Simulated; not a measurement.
# GeCl (quartet): PBE, r2SCAN, PBE0, B3LYP, wB97M-V, B2PLYP over vertical spin and charge gaps, cc-pVTZ, part 2 of 3

Gaussian basis; cc-pVTZ, all electrons in the functionals, frozen cores in the correlation of double hybrids and RPA. Earlier steps stand in the parts before.

## Step 18: B3LYP, charge 0, doublet

Contents of in.yaml:

```yaml
crystal:
  periodic: [false, false, false]
  atoms:
    - {symbol: Ge, position_ang: [0.000000, 0.000000, 0.000000]}
    - {symbol: Cl, position_ang: [0.000000, 0.000000, 2.178600]}
basis:
  gaussian: {orbitals: cc-pVTZ}
magnetization: {spin_polarized: true, initial_magnetization: 1}
hamiltonian: {xc: {name: B3LYP}}
```

Launch:

```bash
> dft run in.yaml --threads 1 --pin off --events-out ev --progress --plain --max-ram 2560MiB --backend cpu
```

The log of the run, cut to the lines that bear on the results:

```text
Functional definition: B3LYP
  name "B3LYP"
  cite "Stephens, Devlin, Chabalowski & Frisch, J. Phys. Chem. 98, 11623 (1994) doi:10.1021/j100096a001"
  cite "Becke, Phys. Rev. A 38, 3098 (1988) doi:10.1103/PhysRevA.38.3098"
  cite "Lee, Yang & Parr, Phys. Rev. B 37, 785 (1988) doi:10.1103/PhysRevB.37.785"
  cite "Vosko, Wilk & Nusair, Can. J. Phys. 58, 1200 (1980) doi:10.1139/p80-159"
[...]
488 factors; integrals over basis functions are off by at most 7.9e-4 eV
[...]
mean field -69044.20249598 eV, -2537.3276418858 hartree, gradient 3.1e-5 eV, S^2 0.752795; 1 other end points of the search recorded, 0 dependent functions left out
reference -69044.20267711 eV, -2537.3276485425 hartree; 25, 24 occupied and 52, 53 virtual orbitals, 488 factors
Total energy: -69044.20267711 eV, -2537.3276485425 hartree
```

Run time: 2.7 s. Hardware: 1 thread of AMD EPYC 7R13, shared host.

From the report: ⟨S²⟩ of the determinant 0.753 (pure doublet: 0.75).

From charge 0, quartet: -85.3 kcal/mol.

## Step 19: B3LYP, charge 0, sextet

Edit in.yaml of step 18 so:

```diff
@@ -7,3 +7,3 @@
   gaussian: {orbitals: cc-pVTZ}
-magnetization: {spin_polarized: true, initial_magnetization: 1}
+magnetization: {spin_polarized: true, initial_magnetization: 5}
 hamiltonian: {xc: {name: B3LYP}}
```

Launched as before.

The log of the run, cut to the lines that bear on the results:

```text
Functional definition: B3LYP
  name "B3LYP"
  cite "Stephens, Devlin, Chabalowski & Frisch, J. Phys. Chem. 98, 11623 (1994) doi:10.1021/j100096a001"
  cite "Becke, Phys. Rev. A 38, 3098 (1988) doi:10.1103/PhysRevA.38.3098"
  cite "Lee, Yang & Parr, Phys. Rev. B 37, 785 (1988) doi:10.1103/PhysRevB.37.785"
  cite "Vosko, Wilk & Nusair, Can. J. Phys. 58, 1200 (1980) doi:10.1139/p80-159"
[...]
488 factors; integrals over basis functions are off by at most 7.9e-4 eV
[...]
mean field -69033.12297766 eV, -2536.9204770977 hartree, gradient 2.6e-5 eV, S^2 8.753848; 0 other end points of the search recorded, 0 dependent functions left out
reference -69033.12314021 eV, -2536.9204830713 hartree; 27, 22 occupied and 50, 55 virtual orbitals, 488 factors
Total energy: -69033.12314021 eV, -2536.9204830713 hartree
```

It took 1.9 s on 1 thread of AMD EPYC 7R13, shared host.

From the report: ⟨S²⟩ of the determinant 8.754 (pure sextet: 8.75).

From charge 0, quartet: +170.2 kcal/mol.

## Step 20: B3LYP, charge 1, triplet

Edit in.yaml of step 19 so:

```diff
@@ -7,3 +7,4 @@
   gaussian: {orbitals: cc-pVTZ}
-magnetization: {spin_polarized: true, initial_magnetization: 5}
+total_charge: 1
+magnetization: {spin_polarized: true, initial_magnetization: 2}
 hamiltonian: {xc: {name: B3LYP}}
```

Same command.

The log of the run, cut to the lines that bear on the results:

```text
Functional definition: B3LYP
  name "B3LYP"
  cite "Stephens, Devlin, Chabalowski & Frisch, J. Phys. Chem. 98, 11623 (1994) doi:10.1021/j100096a001"
  cite "Becke, Phys. Rev. A 38, 3098 (1988) doi:10.1103/PhysRevA.38.3098"
  cite "Lee, Yang & Parr, Phys. Rev. B 37, 785 (1988) doi:10.1103/PhysRevB.37.785"
  cite "Vosko, Wilk & Nusair, Can. J. Phys. 58, 1200 (1980) doi:10.1139/p80-159"
[...]
488 factors; integrals over basis functions are off by at most 7.9e-4 eV
[...]
mean field -69032.73830149 eV, -2536.9063405090 hartree, gradient 8.1e-6 eV, S^2 2.006063; 3 other end points of the search recorded, 0 dependent functions left out
reference -69032.73848929 eV, -2536.9063474105 hartree; 25, 23 occupied and 52, 54 virtual orbitals, 488 factors
Total energy: -69032.73848929 eV, -2536.9063474105 hartree
```

It took 3.9 s on 1 thread of AMD EPYC 7R13, shared host.

From the report: ⟨S²⟩ of the determinant 2.006 (pure triplet: 2.00).

From charge 0, quartet: +179.1 kcal/mol.

## Step 21: B3LYP, charge 1, quintet

Edit in.yaml of step 20 so:

```diff
@@ -8,3 +8,3 @@
 total_charge: 1
-magnetization: {spin_polarized: true, initial_magnetization: 2}
+magnetization: {spin_polarized: true, initial_magnetization: 4}
 hamiltonian: {xc: {name: B3LYP}}
```

Launched as before.

The log of the run, cut to the lines that bear on the results:

```text
Functional definition: B3LYP
  name "B3LYP"
  cite "Stephens, Devlin, Chabalowski & Frisch, J. Phys. Chem. 98, 11623 (1994) doi:10.1021/j100096a001"
  cite "Becke, Phys. Rev. A 38, 3098 (1988) doi:10.1103/PhysRevA.38.3098"
  cite "Lee, Yang & Parr, Phys. Rev. B 37, 785 (1988) doi:10.1103/PhysRevB.37.785"
  cite "Vosko, Wilk & Nusair, Can. J. Phys. 58, 1200 (1980) doi:10.1139/p80-159"
[...]
488 factors; integrals over basis functions are off by at most 7.9e-4 eV
[...]
mean field -69027.98620457 eV, -2536.7317041683 hartree, gradient 4.7e-5 eV, S^2 6.004244; 0 other end points of the search recorded, 0 dependent functions left out
reference -69027.98638600 eV, -2536.7317108360 hartree; 26, 22 occupied and 51, 55 virtual orbitals, 488 factors
Total energy: -69027.98638600 eV, -2536.7317108360 hartree
```

Wall time 1.9 s (1 thread of AMD EPYC 7R13, shared host).

From the report: ⟨S²⟩ of the determinant 6.004 (pure quintet: 6.00).

From charge 0, quartet: +288.7 kcal/mol.

## Step 22: wB97M-V, charge 0, quartet

Contents of in.yaml:

```yaml
crystal:
  periodic: [false, false, false]
  atoms:
    - {symbol: Ge, position_ang: [0.000000, 0.000000, 0.000000]}
    - {symbol: Cl, position_ang: [0.000000, 0.000000, 2.178600]}
basis:
  gaussian: {orbitals: cc-pVTZ}
magnetization: {spin_polarized: true, initial_magnetization: 3}
hamiltonian: {xc: {name: wB97M-V}}
output: {forces: true, orbitals: {seedname: orbitals}}
```

Launched as before.

The log of the run:

```text
Functional definition: wB97M-V
  name "wB97M-V"
  cite "Mardirossian & Head-Gordon, J. Chem. Phys. 144, 214110 (2016) doi:10.1063/1.4952647"
  cite "Becke, J. Chem. Phys. 107, 8554 (1997) doi:10.1063/1.475007"
  cite "Vydrov & Van Voorhis, J. Chem. Phys. 133, 244103 (2010) doi:10.1063/1.3521275"
  # Of w^i u^j: cxij and so on, Table III.
  parameter omega = 0.3/bohr
  parameter cx = 0.15
  parameter cx01 = 1.007
  parameter cx10 = 0.259
  parameter css00 = 0.443
  parameter css04 = -1.437
  parameter css10 = -4.535
  parameter css20 = -3.390
  parameter css43 = 4.278
  parameter cos00 = 1.000
  parameter cos10 = 1.358
  parameter cos20 = 2.924
  parameter cos21 = -8.812
  parameter cos60 = -1.390
  parameter cos61 = 9.142
  parameter b = 6.0
  parameter c = 0.01
  gx(w, u) = 1 - cx + cx01*u + cx10*w
  gss(w, u) = css00 + css04*u^4 + css10*w + css20*w^2 + css43*w^4*u^3
  gos(w, u) = cos00 + cos10*w + (cos20 + cos21*u)*w^2 + (cos60 + cos61*u)*w^6
  exchange = spin_sum(e_x_unif_sr(omega)*gx(b97_w, b97_u_x)) + cx*exact_x_sr(omega) + exact_x_lr(omega)
  correlation = spin_sum(e_c_pw_mod_same_spin*gss(b97_w, b97_u_same))
      + integral(e_c_pw_mod_opposite_spin*gos(b97_w_opposite, b97_u_opposite)) + vv10(b, c)
488 factors; integrals over basis functions are off by at most 7.9e-4 eV
110 factors; integrals over basis functions are off by at most 1.2e-4 eV
mean field evaluation 1: about -69034.7678 eV, gradient 7.0e0 eV
mean field evaluation 2: about -69035.1010 eV, gradient 4.2e0 eV
mean field evaluation 4: about -69035.2069 eV, gradient 5.1e-1 eV
mean field evaluation 8: about -69035.2341 eV, gradient 4.7e-2 eV
mean field evaluation 16: about -69035.2342 eV, gradient 3.2e-5 eV
mean field -69035.23416750 eV, -2536.9980618932 hartree, gradient 3.2e-5 eV, S^2 3.754729; 1 other end points of the search recorded, 0 dependent functions left out
the calculation of the forces begins
reference -69035.23419603 eV, -2536.9980629415 hartree; 26, 23 occupied and 51, 54 virtual orbitals, 488 factors
Total energy: -69035.23419603 eV, -2536.9980629415 hartree
Atom 0 at     0.000000     0.000000     0.000000 Å, force    -0.000000     0.000000    -0.193154 eV/Å
Atom 1 at     0.000000     0.000000     2.178600 Å, force    -0.000000    -0.000000     0.193154 eV/Å
Dipole moment:     0.000000    -0.000000    -0.153807 e Å
```

Wall time 8 s (1 thread of AMD EPYC 7R13, shared host); peak memory 0.26 GiB.

From the report: ⟨S²⟩ of the determinant 3.755 (pure quartet: 3.75).

## Step 23: wB97M-V, charge 0, doublet

Contents of in.yaml:

```yaml
crystal:
  periodic: [false, false, false]
  atoms:
    - {symbol: Ge, position_ang: [0.000000, 0.000000, 0.000000]}
    - {symbol: Cl, position_ang: [0.000000, 0.000000, 2.178600]}
basis:
  gaussian: {orbitals: cc-pVTZ}
magnetization: {spin_polarized: true, initial_magnetization: 1}
hamiltonian: {xc: {name: wB97M-V}}
output: {orbitals: {seedname: orbitals}}
```

Same command.

The log of the run, cut to the lines that bear on the results:

```text
Functional definition: wB97M-V
  name "wB97M-V"
  cite "Mardirossian & Head-Gordon, J. Chem. Phys. 144, 214110 (2016) doi:10.1063/1.4952647"
  cite "Becke, J. Chem. Phys. 107, 8554 (1997) doi:10.1063/1.475007"
  cite "Vydrov & Van Voorhis, J. Chem. Phys. 133, 244103 (2010) doi:10.1063/1.3521275"
  # Of w^i u^j: cxij and so on, Table III.
[...]
  gx(w, u) = 1 - cx + cx01*u + cx10*w
[...]
488 factors; integrals over basis functions are off by at most 7.9e-4 eV
110 factors; integrals over basis functions are off by at most 1.2e-4 eV
[...]
mean field -69038.86120900 eV, -2537.1313532098 hartree, gradient 7.7e-5 eV, S^2 0.752902; 0 other end points of the search recorded, 0 dependent functions left out
reference -69038.86123899 eV, -2537.1313543119 hartree; 25, 24 occupied and 52, 53 virtual orbitals, 488 factors
Total energy: -69038.86123899 eV, -2537.1313543119 hartree
```

Run time: 7.5 s. Hardware: 1 thread of AMD EPYC 7R13, shared host; peak memory 0.26 GiB.

From the report: ⟨S²⟩ of the determinant 0.753 (pure doublet: 0.75).

From charge 0, quartet: -83.6 kcal/mol.

## Step 24: wB97M-V, charge 0, sextet

Edit in.yaml of step 23 so:

```diff
@@ -7,3 +7,3 @@
   gaussian: {orbitals: cc-pVTZ}
-magnetization: {spin_polarized: true, initial_magnetization: 1}
+magnetization: {spin_polarized: true, initial_magnetization: 5}
 hamiltonian: {xc: {name: wB97M-V}}
```

The command is unchanged.

The log of the run, cut to the lines that bear on the results:

```text
Functional definition: wB97M-V
  name "wB97M-V"
  cite "Mardirossian & Head-Gordon, J. Chem. Phys. 144, 214110 (2016) doi:10.1063/1.4952647"
  cite "Becke, J. Chem. Phys. 107, 8554 (1997) doi:10.1063/1.475007"
  cite "Vydrov & Van Voorhis, J. Chem. Phys. 133, 244103 (2010) doi:10.1063/1.3521275"
  # Of w^i u^j: cxij and so on, Table III.
[...]
  gx(w, u) = 1 - cx + cx01*u + cx10*w
[...]
488 factors; integrals over basis functions are off by at most 7.9e-4 eV
110 factors; integrals over basis functions are off by at most 1.2e-4 eV
[...]
mean field -69027.88535055 eV, -2536.7279978517 hartree, gradient 6.7e-5 eV, S^2 8.753268; 0 other end points of the search recorded, 0 dependent functions left out
reference -69027.88537856 eV, -2536.7279988809 hartree; 27, 22 occupied and 50, 55 virtual orbitals, 488 factors
Total energy: -69027.88537856 eV, -2536.7279988809 hartree
```

Wall time 7.5 s (1 thread of AMD EPYC 7R13, shared host); peak memory 0.26 GiB.

From the report: ⟨S²⟩ of the determinant 8.753 (pure sextet: 8.75).

From charge 0, quartet: +169.5 kcal/mol.

## Step 25: wB97M-V, charge 1, triplet

Edit in.yaml of step 24 so:

```diff
@@ -7,3 +7,4 @@
   gaussian: {orbitals: cc-pVTZ}
-magnetization: {spin_polarized: true, initial_magnetization: 5}
+total_charge: 1
+magnetization: {spin_polarized: true, initial_magnetization: 2}
 hamiltonian: {xc: {name: wB97M-V}}
```

Launched as before.

The log of the run, cut to the lines that bear on the results:

```text
Functional definition: wB97M-V
  name "wB97M-V"
  cite "Mardirossian & Head-Gordon, J. Chem. Phys. 144, 214110 (2016) doi:10.1063/1.4952647"
  cite "Becke, J. Chem. Phys. 107, 8554 (1997) doi:10.1063/1.475007"
  cite "Vydrov & Van Voorhis, J. Chem. Phys. 133, 244103 (2010) doi:10.1063/1.3521275"
  # Of w^i u^j: cxij and so on, Table III.
[...]
  gx(w, u) = 1 - cx + cx01*u + cx10*w
[...]
488 factors; integrals over basis functions are off by at most 7.9e-4 eV
110 factors; integrals over basis functions are off by at most 1.2e-4 eV
[...]
mean field -69027.46775189 eV, -2536.7126513840 hartree, gradient 1.7e-5 eV, S^2 2.008935; 2 other end points of the search recorded, 0 dependent functions left out
reference -69027.46778439 eV, -2536.7126525782 hartree; 25, 23 occupied and 52, 54 virtual orbitals, 488 factors
Total energy: -69027.46778439 eV, -2536.7126525782 hartree
```

It took 12 s on 1 thread of AMD EPYC 7R13, shared host; peak memory 0.28 GiB.

From the report: ⟨S²⟩ of the determinant 2.009 (pure triplet: 2.00).

From charge 0, quartet: +179.1 kcal/mol.

## Step 26: wB97M-V, charge 1, quintet

Edit in.yaml of step 25 so:

```diff
@@ -8,4 +8,4 @@
 total_charge: 1
-magnetization: {spin_polarized: true, initial_magnetization: 2}
+magnetization: {spin_polarized: true, initial_magnetization: 4}
 hamiltonian: {xc: {name: wB97M-V}}
-output: {orbitals: {seedname: orbitals}}
+output: {forces: true, orbitals: {seedname: orbitals}}
```

The command is unchanged.

The log of the run:

```text
Functional definition: wB97M-V
  name "wB97M-V"
  cite "Mardirossian & Head-Gordon, J. Chem. Phys. 144, 214110 (2016) doi:10.1063/1.4952647"
  cite "Becke, J. Chem. Phys. 107, 8554 (1997) doi:10.1063/1.475007"
  cite "Vydrov & Van Voorhis, J. Chem. Phys. 133, 244103 (2010) doi:10.1063/1.3521275"
  # Of w^i u^j: cxij and so on, Table III.
  parameter omega = 0.3/bohr
  parameter cx = 0.15
  parameter cx01 = 1.007
  parameter cx10 = 0.259
  parameter css00 = 0.443
  parameter css04 = -1.437
  parameter css10 = -4.535
  parameter css20 = -3.390
  parameter css43 = 4.278
  parameter cos00 = 1.000
  parameter cos10 = 1.358
  parameter cos20 = 2.924
  parameter cos21 = -8.812
  parameter cos60 = -1.390
  parameter cos61 = 9.142
  parameter b = 6.0
  parameter c = 0.01
  gx(w, u) = 1 - cx + cx01*u + cx10*w
  gss(w, u) = css00 + css04*u^4 + css10*w + css20*w^2 + css43*w^4*u^3
  gos(w, u) = cos00 + cos10*w + (cos20 + cos21*u)*w^2 + (cos60 + cos61*u)*w^6
  exchange = spin_sum(e_x_unif_sr(omega)*gx(b97_w, b97_u_x)) + cx*exact_x_sr(omega) + exact_x_lr(omega)
  correlation = spin_sum(e_c_pw_mod_same_spin*gss(b97_w, b97_u_same))
      + integral(e_c_pw_mod_opposite_spin*gos(b97_w_opposite, b97_u_opposite)) + vv10(b, c)
488 factors; integrals over basis functions are off by at most 7.9e-4 eV
110 factors; integrals over basis functions are off by at most 1.2e-4 eV
mean field evaluation 1: about -69022.2565 eV, gradient 8.7e0 eV
mean field evaluation 2: about -69022.6675 eV, gradient 3.9e0 eV
mean field evaluation 4: about -69022.7934 eV, gradient 6.3e-1 eV
mean field evaluation 8: about -69022.8232 eV, gradient 1.6e-2 eV
mean field evaluation 16: about -69022.8232 eV, gradient 5.7e-5 eV
mean field -69022.82322022 eV, -2536.5419679933 hartree, gradient 5.7e-5 eV, S^2 6.003897; 0 other end points of the search recorded, 0 dependent functions left out
the calculation of the forces begins
reference -69022.82325037 eV, -2536.5419691012 hartree; 26, 22 occupied and 51, 55 virtual orbitals, 488 factors
Total energy: -69022.82325037 eV, -2536.5419691012 hartree
Atom 0 at     0.000000     0.000000     0.000000 Å, force    -0.000000     0.000000    -2.056565 eV/Å
Atom 1 at     0.000000     0.000000     2.178600 Å, force    -0.000000     0.000000     2.056565 eV/Å
Dipole moment:    -0.000000    -0.000000     0.366640 e Å
```

Wall time 8 s (1 thread of AMD EPYC 7R13, shared host); peak memory 0.26 GiB.

From the report: ⟨S²⟩ of the determinant 6.004 (pure quintet: 6.00).

From charge 0, quartet: +286.2 kcal/mol.

## Step 27: B2PLYP, charge 0, quartet

Contents of in.yaml:

```yaml
crystal:
  periodic: [false, false, false]
  atoms:
    - {symbol: Ge, position_ang: [0.000000, 0.000000, 0.000000]}
    - {symbol: Cl, position_ang: [0.000000, 0.000000, 2.178600]}
basis:
  gaussian: {orbitals: cc-pVTZ}
magnetization: {spin_polarized: true, initial_magnetization: 3}
hamiltonian: {xc: {name: B2PLYP}}
correlation: {electrons: outside_noble_gas}
```

Same command.

The log of the run, cut to the lines that bear on the results:

```text
Functional definition: B2PLYP
  name "B2PLYP"
  cite "Grimme, J. Chem. Phys. 124, 034108 (2006) doi:10.1063/1.2148954"
  cite "Becke, Phys. Rev. A 38, 3098 (1988) doi:10.1103/PhysRevA.38.3098"
  cite "Lee, Yang & Parr, Phys. Rev. B 37, 785 (1988) doi:10.1103/PhysRevB.37.785"
[...]
488 factors; integrals over basis functions are off by at most 7.9e-4 eV
[...]
mean field -69022.12600001 eV, -2536.5163456232 hartree, gradient 1.7e-6 eV, S^2 3.757763; 2 other end points of the search recorded, 0 dependent functions left out
19 core orbitals not correlated: weight in the atoms' cores, before any rotation towards them, 0.998 or more for the frozen orbitals, at most 0.001 for the correlated occupied ones
reference -69022.12611628 eV, -2536.5163498958 hartree; 7, 4 occupied and 51, 54 virtual orbitals, 488 factors
second order -7.88610246 eV of doubles, -0.00000000 eV of singles
Total energy: -69024.25536394 eV, -2536.5945983043 hartree
```

It took 2.8 s on 1 thread of AMD EPYC 7R13, shared host.

From the report: ⟨S²⟩ of the determinant 3.758 (pure quartet: 3.75).

## Step 28: B2PLYP, charge 0, doublet

Edit in.yaml of step 27 so:

```diff
@@ -7,3 +7,3 @@
   gaussian: {orbitals: cc-pVTZ}
-magnetization: {spin_polarized: true, initial_magnetization: 3}
+magnetization: {spin_polarized: true, initial_magnetization: 1}
 hamiltonian: {xc: {name: B2PLYP}}
```

The command is unchanged.

The log of the run, cut to the lines that bear on the results:

```text
Functional definition: B2PLYP
  name "B2PLYP"
  cite "Grimme, J. Chem. Phys. 124, 034108 (2006) doi:10.1063/1.2148954"
  cite "Becke, Phys. Rev. A 38, 3098 (1988) doi:10.1103/PhysRevA.38.3098"
  cite "Lee, Yang & Parr, Phys. Rev. B 37, 785 (1988) doi:10.1103/PhysRevB.37.785"
[...]
488 factors; integrals over basis functions are off by at most 7.9e-4 eV
[...]
mean field -69025.48497823 eV, -2536.6397857958 hartree, gradient 2.4e-6 eV, S^2 0.756109; 0 other end points of the search recorded, 0 dependent functions left out
19 core orbitals not correlated: weight in the atoms' cores, before any rotation towards them, 0.999 or more for the frozen orbitals, at most 0.001 for the correlated occupied ones
reference -69025.48509367 eV, -2536.6397900382 hartree; 6, 5 occupied and 52, 53 virtual orbitals, 488 factors
second order -8.61077357 eV of doubles, -0.00000000 eV of singles
Total energy: -69027.81000253 eV, -2536.7252288630 hartree
```

It took 2.3 s on 1 thread of AMD EPYC 7R13, shared host.

From the report: ⟨S²⟩ of the determinant 0.756 (pure doublet: 0.75).

From charge 0, quartet: -82.0 kcal/mol.

## Step 29: B2PLYP, charge 0, sextet

Edit in.yaml of step 28 so:

```diff
@@ -7,3 +7,3 @@
   gaussian: {orbitals: cc-pVTZ}
-magnetization: {spin_polarized: true, initial_magnetization: 1}
+magnetization: {spin_polarized: true, initial_magnetization: 5}
 hamiltonian: {xc: {name: B2PLYP}}
```

Launched as before.

The log of the run, cut to the lines that bear on the results:

```text
Functional definition: B2PLYP
  name "B2PLYP"
  cite "Grimme, J. Chem. Phys. 124, 034108 (2006) doi:10.1063/1.2148954"
  cite "Becke, Phys. Rev. A 38, 3098 (1988) doi:10.1103/PhysRevA.38.3098"
  cite "Lee, Yang & Parr, Phys. Rev. B 37, 785 (1988) doi:10.1103/PhysRevB.37.785"
[...]
488 factors; integrals over basis functions are off by at most 7.9e-4 eV
[...]
mean field -69015.14228446 eV, -2536.2596988101 hartree, gradient 7.3e-6 eV, S^2 8.756934; 0 other end points of the search recorded, 0 dependent functions left out
19 core orbitals not correlated: weight in the atoms' cores, before any rotation towards them, 0.996 or more for the frozen orbitals, at most 0.003 for the correlated occupied ones
reference -69015.14238787 eV, -2536.2597026106 hartree; 8, 3 occupied and 50, 55 virtual orbitals, 488 factors
second order -6.71761329 eV of doubles, -0.00000000 eV of singles
Total energy: -69016.95614346 eV, -2536.3263568991 hartree
```

Run time: 2.4 s. Hardware: 1 thread of AMD EPYC 7R13, shared host.

From the report: ⟨S²⟩ of the determinant 8.757 (pure sextet: 8.75).

From charge 0, quartet: +168.3 kcal/mol.

## Step 30: B2PLYP, charge 1, triplet

Edit in.yaml of step 29 so:

```diff
@@ -7,3 +7,4 @@
   gaussian: {orbitals: cc-pVTZ}
-magnetization: {spin_polarized: true, initial_magnetization: 5}
+total_charge: 1
+magnetization: {spin_polarized: true, initial_magnetization: 2}
 hamiltonian: {xc: {name: B2PLYP}}
```

Launched as before.

The log of the run, cut to the lines that bear on the results:

```text
Functional definition: B2PLYP
  name "B2PLYP"
  cite "Grimme, J. Chem. Phys. 124, 034108 (2006) doi:10.1063/1.2148954"
  cite "Becke, Phys. Rev. A 38, 3098 (1988) doi:10.1103/PhysRevA.38.3098"
  cite "Lee, Yang & Parr, Phys. Rev. B 37, 785 (1988) doi:10.1103/PhysRevB.37.785"
[...]
488 factors; integrals over basis functions are off by at most 7.9e-4 eV
[...]
mean field -69014.44116109 eV, -2536.2339330018 hartree, gradient 5.4e-6 eV, S^2 2.016025; 7 other end points of the search recorded, 0 dependent functions left out
19 core orbitals not correlated: weight in the atoms' cores, before any rotation towards them, 0.999 or more for the frozen orbitals, at most 0.001 for the correlated occupied ones
reference -69014.44128017 eV, -2536.2339373779 hartree; 6, 4 occupied and 52, 54 virtual orbitals, 488 factors
second order -7.61413799 eV of doubles, -0.00000000 eV of singles
Total energy: -69016.49709743 eV, -2536.3094872686 hartree
```

Run time: 10 s. Hardware: 1 thread of AMD EPYC 7R13, shared host.

From the report: ⟨S²⟩ of the determinant 2.016 (pure triplet: 2.00).

From charge 0, quartet: +178.9 kcal/mol.

(Part 2 of 3 ends here.)
